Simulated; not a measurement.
# InI3F2: one candidate of a structure search

Aim: relax a trial structure of InI3F2 and see where it ends.

Method: DFT PBE, scalar-relativistic, plane waves, PAW.

2 further runs of the same task are left out: 1 that didn't finish, 1 set aside as unsound or not needed.

**1. Starting point**

The structure is hexagonal, space group P6/mmm (No. 191). Conventional cell: a = 6.622 Å, b = 6.622 Å, c = 4.976 Å, α = 90.00°, β = 90.00°, γ = 120.00°. Around In (site symmetry 6/mmm) lie 6 F at 3.82 Å and 12 I at 4.14 Å. I (site symmetry mmm) has 4 F at 3.14 Å and 4 I at 3.31 Å and 4 In at 4.14 Å as nearest neighbours. F (site symmetry -6m2) has 6 I at 3.14 Å and 3 F at 3.82 Å and 3 In at 3.82 Å as nearest neighbours.

As a file:

```cif
data_structure
_symmetry_space_group_name_H-M 'P 1'
_symmetry_Int_Tables_number 1
_cell_length_a 6.6219
_cell_length_b 6.6219
_cell_length_c 4.9763
_cell_angle_alpha 90.000
_cell_angle_beta 90.000
_cell_angle_gamma 120.000
_cell_volume 188.98
loop_
_atom_site_label
_atom_site_type_symbol
_atom_site_fract_x
_atom_site_fract_y
_atom_site_fract_z
_atom_site_occupancy
In1 In 0.00000 0.00000 0.00000 1
I1 I 0.50000 0.00000 0.50000 1
I2 I 0.50000 0.50000 0.50000 1
I3 I 0.00000 0.50000 0.50000 1
F1 F 0.66667 0.33333 0.00000 1
F2 F 0.33333 0.66667 0.00000 1
```

Recipe of the guess: species swapped into a database cell of PrAl3Ni2 (P6/mmm, No. 191), with In on the Pr sites, I on the Al sites and F on the Ni sites. Lengths come from tabulated atomic sizes and are only a guess.

**2. A first look at the guess**

input.yaml

```yaml
crystal:
  lattice:
    - [6.62192514, 0.0, 0.0]
    - [-3.31096257, 5.73475539, 0.0]
    - [0.0, 0.0, 4.97630129]
  atoms:
    - { symbol: In, position: [0.0, 0.0, 0.0] }
    - { symbol: I, position: [0.5, 0.0, 0.5] }
    - { symbol: I, position: [0.5, 0.5, 0.5] }
    - { symbol: I, position: [0.0, 0.5, 0.5] }
    - { symbol: F, position: [0.66666667, 0.33333333, 0.0] }
    - { symbol: F, position: [0.33333333, 0.66666667, 0.0] }
basis:
  ecutwfc: 420
kpoints:
  mp_grid: { grid: [3, 3, 4] }
hamiltonian:
  xc: pbe
scf:
  occupations: { method: gaussian, width: 0.1 }
  lower_state_search: "off"
output:
  forces: true
  stress: true
  eigenvalues: true
```

On the command line:

```sh
> dft run input.yaml --threads 1 --pin off --max-ram 2048MiB --backend cpu --events-out ev --progress --plain --runs-dir out
```

The log of the run (excerpt; [...] marks lines left out):

```text
[...]
SCF converged after 9 iterations
Free energy (F): -29748.826931 eV
[...]
E sigma→0 (E₀):  -29748.790725 eV
Entropy (-TS):   -0.072411 eV (-12.069 meV/atom)
Fermi energy:    4.244845 eV
[...]
--- Forces (eV/Å), atoms counted from 1 ---
  atom   1  In    -0.00000000    -0.00000000     0.00000000
  atom   2  I      0.00000000     0.00000000     0.00000000
  atom   3  I      0.00000000     0.00000000     0.00000000
  atom   4  I      0.00000000     0.00000000     0.00000000
  atom   5  F      0.00000000    -0.00000000     0.00000000
  atom   6  F     -0.00000000     0.00000000    -0.00000000
[...]
--- Stress (GPa, compression-positive) ---
       -2.302631       0.000000       0.000000
        0.000000      -2.302631       0.000000
        0.000000       0.000000      -1.187850
  P = ⅓ Tr σ = -1.9310 GPa (-19.310 kbar)
--- Band table (eV; the first three rows and the last of 9) ---
[...]
```

It took 4.7 s on 1 thread of Arm Neoverse V2, shared host; peak memory 0.43 GiB.

From the probe: pressure -1.9 GPa, largest force 0.00 eV/Å, gap on this mesh none (metal). The coarse relaxation is skipped.

**3. Spin check on a coarse mesh**

input.yaml, as its differences from that of step 2:

```diff
@@ -10,4 +10,4 @@
     - { symbol: I, position: [0.0, 0.5, 0.5] }
-    - { symbol: F, position: [0.66666667, 0.33333333, 0.0] }
-    - { symbol: F, position: [0.33333333, 0.66666667, 0.0] }
+    - { symbol: F, position: [0.66666667, 0.33333333, 0.0], spin: 1.0 }
+    - { symbol: F, position: [0.33333333, 0.66666667, 0.0], spin: 1.0 }
 basis:
@@ -25 +25,4 @@
   eigenvalues: true
+  populations: true
+magnetization:
+  spin_polarized: true
```

On the command line:

```sh
> dft run input.yaml --threads 1 --pin off --max-ram 2048MiB --backend cpu --events-out ev --progress --plain --runs-dir out
```

The log of the run (excerpt; [...] marks lines left out):

```text
[...]
SCF converged after 17 iterations
Magnetization: 1.5311 μB (39.7656 up, 38.2344 down)
Absolute magnetization: 1.5695 μB (∫|ρ↑−ρ↓|, with the PAW one-centre terms)
Spin contamination: 0.0040 ħ² per cell (⟨S²⟩ above its minimum at these occupations)
[...]
        0.000000       0.000000      -1.102038
  P = ⅓ Tr σ = -1.7350 GPa (-17.350 kbar)
--- Band table (eV; the first three rows and the last of 18) ---
[...]
--- Löwdin populations: 6 sites ---
  site symbol       q [e]    m [muB]
     0     In     12.5441    -0.0047
     1      I     16.7192     0.2918
     2      I     16.7192     0.2918
     3      I     16.7192     0.2918
     4      F      7.5495     0.3347
     5      F      7.5495     0.3347
  spilling = 0.002554 (of n_electrons = 78.000000)
```

It took 17 s on 1 thread of Arm Neoverse V2, shared host; peak memory 0.51 GiB.

Site by site:

| atom | moment in the atom's sphere (μB) | Löwdin electrons |
| --- | --- | --- |
| In1 | 0.00 | 12.54 |
| I2 | 0.23 | 16.72 |
| I3 | 0.23 | 16.72 |
| I4 | 0.23 | 16.72 |
| F5 | 0.33 | 7.55 |
| F6 | 0.33 | 7.55 |

The Löwdin counts miss 0.20 of the 78 electrons, which the atomic orbitals do not span, so they are no charges.

The same cell is solved with trial moments on F. The largest site moment that stays is 0.33 μB and the cell's total 1.53 μB. The workflow keeps spin only above 0.25 μB on a site, so spin is kept from here on.

(Part 1 of 3 ends here.)
